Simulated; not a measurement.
# C16H17AgN2S: one molecule under many settings, part 2 of 2

Gaussian basis; the settings change from run to run.

## 3. revPBE0/def2-SVPD

Options: unrestricted orbitals, density fitting with def2-universal-jkfit.

File in.yaml:

```yaml
crystal:
  periodic: [false, false, false]
  atoms:
    - {symbol: Ag, position_ang: [5.619830, 2.678139, 2.107938]}
    - {symbol: S, position_ang: [5.484522, 2.787302, -0.211568]}
    - {symbol: C, position_ang: [5.340637, 1.020999, -0.672345]}
    - {symbol: C, position_ang: [4.295985, 0.229074, 0.102869]}
    - {symbol: C, position_ang: [4.134960, -1.202659, -0.401893]}
    - {symbol: C, position_ang: [3.169807, -2.046894, 0.447492]}
    - {symbol: C, position_ang: [1.763287, -1.508762, 0.464518]}
    - {symbol: C, position_ang: [1.266016, -0.794721, 1.565700]}
    - {symbol: C, position_ang: [-0.026606, -0.272789, 1.554246]}
    - {symbol: C, position_ang: [-0.853748, -0.453007, 0.434159]}
    - {symbol: N, position_ang: [-2.141359, 0.105230, 0.524987]}
    - {symbol: N, position_ang: [-2.873823, -0.077384, -0.484005]}
    - {symbol: C, position_ang: [-4.164498, 0.479443, -0.391411]}
    - {symbol: C, position_ang: [-4.986636, 0.296073, -1.516095]}
    - {symbol: C, position_ang: [-6.285001, 0.806694, -1.527534]}
    - {symbol: C, position_ang: [-6.767886, 1.504340, -0.415993]}
    - {symbol: C, position_ang: [-5.948403, 1.688566, 0.708509]}
    - {symbol: C, position_ang: [-4.652553, 1.182476, 0.728308]}
    - {symbol: C, position_ang: [-0.366137, -1.166342, -0.680027]}
    - {symbol: C, position_ang: [0.923388, -1.680490, -0.655743]}
    - {symbol: H, position_ang: [5.069476, 1.042979, -1.743744]}
    - {symbol: H, position_ang: [6.327142, 0.531443, -0.605082]}
    - {symbol: H, position_ang: [3.330793, 0.762959, 0.062167]}
    - {symbol: H, position_ang: [4.590550, 0.213994, 1.174063]}
    - {symbol: H, position_ang: [5.119300, -1.704951, -0.419379]}
    - {symbol: H, position_ang: [3.779562, -1.185232, -1.448753]}
    - {symbol: H, position_ang: [3.160423, -3.078286, 0.054342]}
    - {symbol: H, position_ang: [3.553711, -2.104420, 1.480763]}
    - {symbol: H, position_ang: [1.904496, -0.650038, 2.443317]}
    - {symbol: H, position_ang: [-0.429977, 0.283040, 2.404881]}
    - {symbol: H, position_ang: [-4.575175, -0.255686, -2.365489]}
    - {symbol: H, position_ang: [-6.922713, 0.660983, -2.404070]}
    - {symbol: H, position_ang: [-7.785496, 1.905742, -0.420905]}
    - {symbol: H, position_ang: [-6.332775, 2.233685, 1.576137]}
    - {symbol: H, position_ang: [-3.994865, 1.310840, 1.590363]}
    - {symbol: H, position_ang: [-1.024622, -1.302899, -1.540259]}
    - {symbol: H, position_ang: [1.298387, -2.239469, -1.520498]}
basis:
  gaussian: {orbitals: def2-SVPD, fitting: {mean_field: def2-universal-jkfit}}
magnetization: {spin_polarized: true, initial_magnetization: 0}
hamiltonian: {xc: {name: revPBE0}}
scf: {omitted_lower_state_checks: [starts]}
output: {forces: true}
```

Launch:

```bash
dft run in.yaml --threads 2 --pin off --events-out ev --progress --plain --max-ram 32768MiB --backend cuda --devices 0, --max-vram 18GiB
```

The log of the run:

```text
Functional definition: revPBE0
  name "revPBE0"
  cite "Zhang & Yang, Phys. Rev. Lett. 80, 890 (1998) doi:10.1103/PhysRevLett.80.890"
  cite "Adamo & Barone, J. Chem. Phys. 110, 6158 (1999) doi:10.1063/1.478522"
  cite "Perdew, Burke & Ernzerhof, Phys. Rev. Lett. 77, 3865 (1996) doi:10.1103/PhysRevLett.77.3865"
  parameter a = 0.25
  parameter kappa = 1.245
  parameter beta = 0.06672455060314922
  exchange = (1 - a)*pbe_x(kappa = kappa, mu = beta*pi^2/3) + a*exact_x
  correlation = pbe_c(beta = beta)
these checks for a lower state are left out or cut short: starts
2043 factors; integrals over basis functions are off by at most 2.3e-1 eV
mean field evaluation 1: about -34640.0328 eV, gradient 5.7e1 eV
mean field evaluation 2: about -34633.2011 eV, gradient 6.8e1 eV
mean field evaluation 4: about -34656.6973 eV, gradient 5.5e0 eV
mean field evaluation 8: about -34656.8548 eV, gradient 6.1e-1 eV
mean field evaluation 16: about -34656.8566 eV, gradient 4.8e-4 eV
mean field -34656.85664758 eV, -1273.6159905373 hartree, gradient 1.7e-5 eV, S^2 0.000000; 0 other end points of the search recorded, 0 dependent functions left out
the calculation of the forces begins
reference -34656.85674294 eV, -1273.6159940418 hartree; 81, 81 occupied and 476, 476 virtual orbitals, 2043 factors
Total energy: -34656.85674294 eV, -1273.6159940418 hartree
Atom 0 at     5.619830     2.678139     2.107938 Å, force     0.049870     0.064876     0.353126 eV/Å
Atom 1 at     5.484522     2.787302    -0.211568 Å, force     0.003956     0.001889    -0.271495 eV/Å
Atom 2 at     5.340637     1.020999    -0.672345 Å, force     0.051967    -0.010379    -0.184561 eV/Å
Atom 3 at     4.295985     0.229074     0.102869 Å, force    -0.015048     0.122943     0.104032 eV/Å
Atom 4 at     4.134960    -1.202659    -0.401893 Å, force     0.040282    -0.074094    -0.091651 eV/Å
Atom 5 at     3.169807    -2.046894     0.447492 Å, force     0.085304    -0.122790     0.042286 eV/Å
Atom 6 at     1.763287    -1.508762     0.464518 Å, force    -0.109848     0.076236    -0.003883 eV/Å
Atom 7 at     1.266016    -0.794721     1.565700 Å, force     0.026258    -0.059673     0.008968 eV/Å
Atom 8 at    -0.026606    -0.272789     1.554246 Å, force    -0.081565     0.024276    -0.055816 eV/Å
Atom 9 at    -0.853748    -0.453007     0.434159 Å, force     0.195407    -0.064273     0.066851 eV/Å
Atom 10 at    -2.141359     0.105230     0.524987 Å, force    -0.360371    -0.166953    -0.655040 eV/Å
Atom 11 at    -2.873823    -0.077384    -0.484005 Å, force     0.356086     0.166135     0.654869 eV/Å
Atom 12 at    -4.164498     0.479443    -0.391411 Å, force    -0.187083     0.059485    -0.068335 eV/Å
Atom 13 at    -4.986636     0.296073    -1.516095 Å, force     0.070288    -0.022199     0.056589 eV/Å
Atom 14 at    -6.285001     0.806694    -1.527534 Å, force    -0.038600     0.019788    -0.007261 eV/Å
Atom 15 at    -6.767886     1.504340    -0.415993 Å, force    -0.013261    -0.002766     0.000205 eV/Å
Atom 16 at    -5.948403     1.688566     0.708509 Å, force    -0.030184     0.020440     0.014688 eV/Å
Atom 17 at    -4.652553     1.182476     0.728308 Å, force     0.052766    -0.049228    -0.042729 eV/Å
Atom 18 at    -0.366137    -1.166342    -0.680027 Å, force    -0.060679     0.047325     0.049148 eV/Å
Atom 19 at     0.923388    -1.680490    -0.655743 Å, force     0.005031    -0.043020     0.003635 eV/Å
Atom 20 at     5.069476     1.042979    -1.743744 Å, force     0.019916    -0.019074     0.094154 eV/Å
Atom 21 at     6.327142     0.531443    -0.605082 Å, force    -0.079924     0.064207     0.014054 eV/Å
Atom 22 at     3.330793     0.762959     0.062167 Å, force     0.119800    -0.071103    -0.001955 eV/Å
Atom 23 at     4.590550     0.213994     1.174063 Å, force    -0.049222    -0.038194    -0.140516 eV/Å
Atom 24 at     5.119300    -1.704951    -0.419379 Å, force    -0.081208     0.031022     0.007430 eV/Å
Atom 25 at     3.779562    -1.185232    -1.448753 Å, force     0.037635    -0.001552     0.100436 eV/Å
Atom 26 at     3.160423    -3.078286     0.054342 Å, force     0.010074     0.070988     0.048547 eV/Å
Atom 27 at     3.553711    -2.104420     1.480763 Å, force    -0.026331    -0.020631    -0.089083 eV/Å
Atom 28 at     1.904496    -0.650038     2.443317 Å, force    -0.082455    -0.016198    -0.069559 eV/Å
Atom 29 at    -0.429977     0.283040     2.404881 Å, force     0.063317    -0.040667    -0.032477 eV/Å
Atom 30 at    -4.575175    -0.255686    -2.365489 Å, force    -0.064245     0.044177     0.029643 eV/Å
Atom 31 at    -6.922713     0.660983    -2.404070 Å, force     0.041084     0.010959     0.054780 eV/Å
Atom 32 at    -7.785496     1.905742    -0.420905 Å, force     0.067360    -0.025887    -0.001281 eV/Å
Atom 33 at    -6.332775     2.233685     1.576137 Å, force     0.031389    -0.036321    -0.059639 eV/Å
Atom 34 at    -3.994865     1.310840     1.590363 Å, force    -0.089910     0.018605    -0.044285 eV/Å
Atom 35 at    -1.024622    -1.302899    -1.540259 Å, force     0.093671    -0.013004     0.039974 eV/Å
Atom 36 at     1.298387    -2.239469    -1.520498 Å, force    -0.051528     0.054655     0.076151 eV/Å
Dipole moment:     0.132467    -0.316484     0.749243 e Å
Checks for a lower state left out: starts
```

Run time: 11 s. Hardware: 1 × H100 (card shared with other runs) with 2 threads of AMD EPYC 7R13, shared host; peak host memory 1.3 GiB.

Largest force 0.766 eV/Å, dipole 3.96 D, ⟨S²⟩ 0.000.

## 4. PBE/def2-mTZVP

This run has charge -1, multiplicity 2, density fitting with def2-universal-jkfit, a grid of angular degree 11, D3(BJ) with three-body dispersion.

in.yaml: that of step 3 with these lines changed.

```diff
@@ -41,6 +41,6 @@
 basis:
-  gaussian: {orbitals: def2-SVPD, fitting: {mean_field: def2-universal-jkfit}}
-magnetization: {spin_polarized: true, initial_magnetization: 0}
-hamiltonian: {xc: {name: revPBE0}}
-scf: {omitted_lower_state_checks: [starts]}
+  gaussian: {orbitals: def2-mTZVP, fitting: {mean_field: def2-universal-jkfit}, final_grid: {core_spheres: 5, valence_spheres: 4, degree: 11}}
+total_charge: -1
+magnetization: {spin_polarized: true, initial_magnetization: 1}
+hamiltonian: {xc: {name: PBE}, dispersion: d3bjatm}
 output: {forces: true}
```

Same command.

The log of the run:

```text
Functional definition: PBE
  name "PBE"
  cite "Perdew, Burke & Ernzerhof, Phys. Rev. Lett. 77, 3865 (1996) doi:10.1103/PhysRevLett.77.3865"
  parent pbe
  parameter kappa = 0.804
  parameter beta = 0.06672455060314922
  exchange = pbe_x(kappa = kappa, mu = beta*pi^2/3)
  correlation = pbe_c(beta = beta)
2043 factors; integrals over basis functions are off by at most 1.4e0 eV
mean field evaluation 1: about -34608.7568 eV, gradient 9.2e1 eV
mean field evaluation 2: about -32565.0674 eV, gradient 3.8e2 eV
mean field evaluation 4: about -34621.7553 eV, gradient 8.0e1 eV
mean field evaluation 8: about -34660.0262 eV, gradient 1.1e1 eV
mean field evaluation 16: about -34661.4412 eV, gradient 4.9e-1 eV
mean field evaluation 32: about -34658.7025 eV, gradient 1.1e1 eV
mean field evaluation 64: about -34661.4427 eV, gradient 2.7e-5 eV
mean field -34661.44528537 eV, -1273.7846198659 hartree, gradient 1.8e-5 eV, S^2 0.752517; 4 other end points of the search recorded, 0 dependent functions left out
the calculation of the forces begins
reference -34661.44535119 eV, -1273.7846222847 hartree; 82, 81 occupied and 366, 367 virtual orbitals, 2043 factors
Total energy: -34662.72617186 eV, -1273.8316915762 hartree
Atom 0 at     5.619830     2.678139     2.107938 Å, force     0.134996    -0.029736     0.718809 eV/Å
Atom 1 at     5.484522     2.787302    -0.211568 Å, force     0.001629     0.366311    -0.538413 eV/Å
Atom 2 at     5.340637     1.020999    -0.672345 Å, force     0.059812    -0.182290    -0.419903 eV/Å
Atom 3 at     4.295985     0.229074     0.102869 Å, force    -0.209153     0.387128     0.300853 eV/Å
Atom 4 at     4.134960    -1.202659    -0.401893 Å, force     0.199833    -0.384722    -0.063677 eV/Å
Atom 5 at     3.169807    -2.046894     0.447492 Å, force    -0.406660     0.101544    -0.082109 eV/Å
Atom 6 at     1.763287    -1.508762     0.464518 Å, force     0.147081    -0.137442    -0.138224 eV/Å
Atom 7 at     1.266016    -0.794721     1.565700 Å, force    -0.076280    -0.036841    -0.089431 eV/Å
Atom 8 at    -0.026606    -0.272789     1.554246 Å, force     0.362827    -0.101806     0.083090 eV/Å
Atom 9 at    -0.853748    -0.453007     0.434159 Å, force    -0.562811     0.193348     0.144409 eV/Å
Atom 10 at    -2.141359     0.105230     0.524987 Å, force     1.214494     0.452855     1.658576 eV/Å
Atom 11 at    -2.873823    -0.077384    -0.484005 Å, force    -1.298779    -0.439300    -1.666923 eV/Å
Atom 12 at    -4.164498     0.479443    -0.391411 Å, force     0.704558    -0.245792    -0.161691 eV/Å
Atom 13 at    -4.986636     0.296073    -1.516095 Å, force    -0.422196     0.093298    -0.091093 eV/Å
Atom 14 at    -6.285001     0.806694    -1.527534 Å, force     0.131363    -0.078278    -0.022240 eV/Å
Atom 15 at    -6.767886     1.504340    -0.415993 Å, force    -0.157270     0.048635     0.248725 eV/Å
Atom 16 at    -5.948403     1.688566     0.708509 Å, force     0.063451    -0.037635    -0.055689 eV/Å
Atom 17 at    -4.652553     1.182476     0.728308 Å, force    -0.145488     0.074631    -0.016736 eV/Å
Atom 18 at    -0.366137    -1.166342    -0.680027 Å, force     0.086308    -0.038758     0.076992 eV/Å
Atom 19 at     0.923388    -1.680490    -0.655743 Å, force    -0.084414    -0.020579     0.121661 eV/Å
Atom 20 at     5.069476     1.042979    -1.743744 Å, force     0.049745    -0.075639     0.017031 eV/Å
Atom 21 at     6.327142     0.531443    -0.605082 Å, force    -0.059983     0.004460     0.072698 eV/Å
Atom 22 at     3.330793     0.762959     0.062167 Å, force     0.126359    -0.136030     0.012771 eV/Å
Atom 23 at     4.590550     0.213994     1.174063 Å, force    -0.144365    -0.094261    -0.213413 eV/Å
Atom 24 at     5.119300    -1.704951    -0.419379 Å, force    -0.009482     0.129746    -0.004836 eV/Å
Atom 25 at     3.779562    -1.185232    -1.448753 Å, force     0.033978     0.092337     0.014600 eV/Å
Atom 26 at     3.160423    -3.078286     0.054342 Å, force     0.085877    -0.080958     0.069505 eV/Å
Atom 27 at     3.553711    -2.104420     1.480763 Å, force     0.139055    -0.033965     0.073078 eV/Å
Atom 28 at     1.904496    -0.650038     2.443317 Å, force    -0.069937     0.050450     0.073520 eV/Å
Atom 29 at    -0.429977     0.283040     2.404881 Å, force    -0.022554    -0.017981    -0.035268 eV/Å
Atom 30 at    -4.575175    -0.255686    -2.365489 Å, force     0.029935     0.022896     0.029316 eV/Å
Atom 31 at    -6.922713     0.660983    -2.404070 Å, force     0.021882    -0.002916    -0.038872 eV/Å
Atom 32 at    -7.785496     1.905742    -0.420905 Å, force     0.014060     0.069713    -0.041114 eV/Å
Atom 33 at    -6.332775     2.233685     1.576137 Å, force    -0.016408     0.017593     0.011634 eV/Å
Atom 34 at    -3.994865     1.310840     1.590363 Å, force    -0.073375     0.035520     0.058832 eV/Å
Atom 35 at    -1.024622    -1.302899    -1.540259 Å, force     0.080311    -0.030811    -0.066432 eV/Å
Atom 36 at     1.298387    -2.239469    -1.520498 Å, force     0.071601     0.065275    -0.040037 eV/Å
Dipole moment:    -0.084263    -0.720692     0.090442 e Å
```

It took 16 s on 1 × H100 (card shared with other runs) with 2 threads of AMD EPYC 7R13, shared host.

Largest force 2.158 eV/Å, ⟨S²⟩ 0.753.

## 5. The runs in one table

```
            level  charge  multiplicity  geometry  functions  energy (eV)   time
     HF/def2-SVPD       0             1    shaken        557   -34483.177  6.5 s
revPBE0/def2-SVPD       0             1   relaxed        557   -34656.857   11 s
   PBE/def2-mTZVP      -1             2   relaxed        448   -34662.726   16 s
```

## 6. Outcome

This closing draws on all 2 parts.

| quantity | value |
| --- | --- |
| runs | 3 |
| quickest | HF/def2-SVPD, 6.5 s |
| slowest | PBE/def2-mTZVP, 16 s |

The runs differ in state or geometry as well as level, so their energies can't be set against each other. PBE/def2-mTZVP took 2 times as long as HF/def2-SVPD. The jobs differ in tasks and options as well as level. At the r2SCAN-D4/def2-SVP geometry and in the same state, runs without warnings or point charges leave forces up to 0.77 eV/Å (revPBE0/def2-SVPD), against 19.0 eV/Å where the atoms were moved.
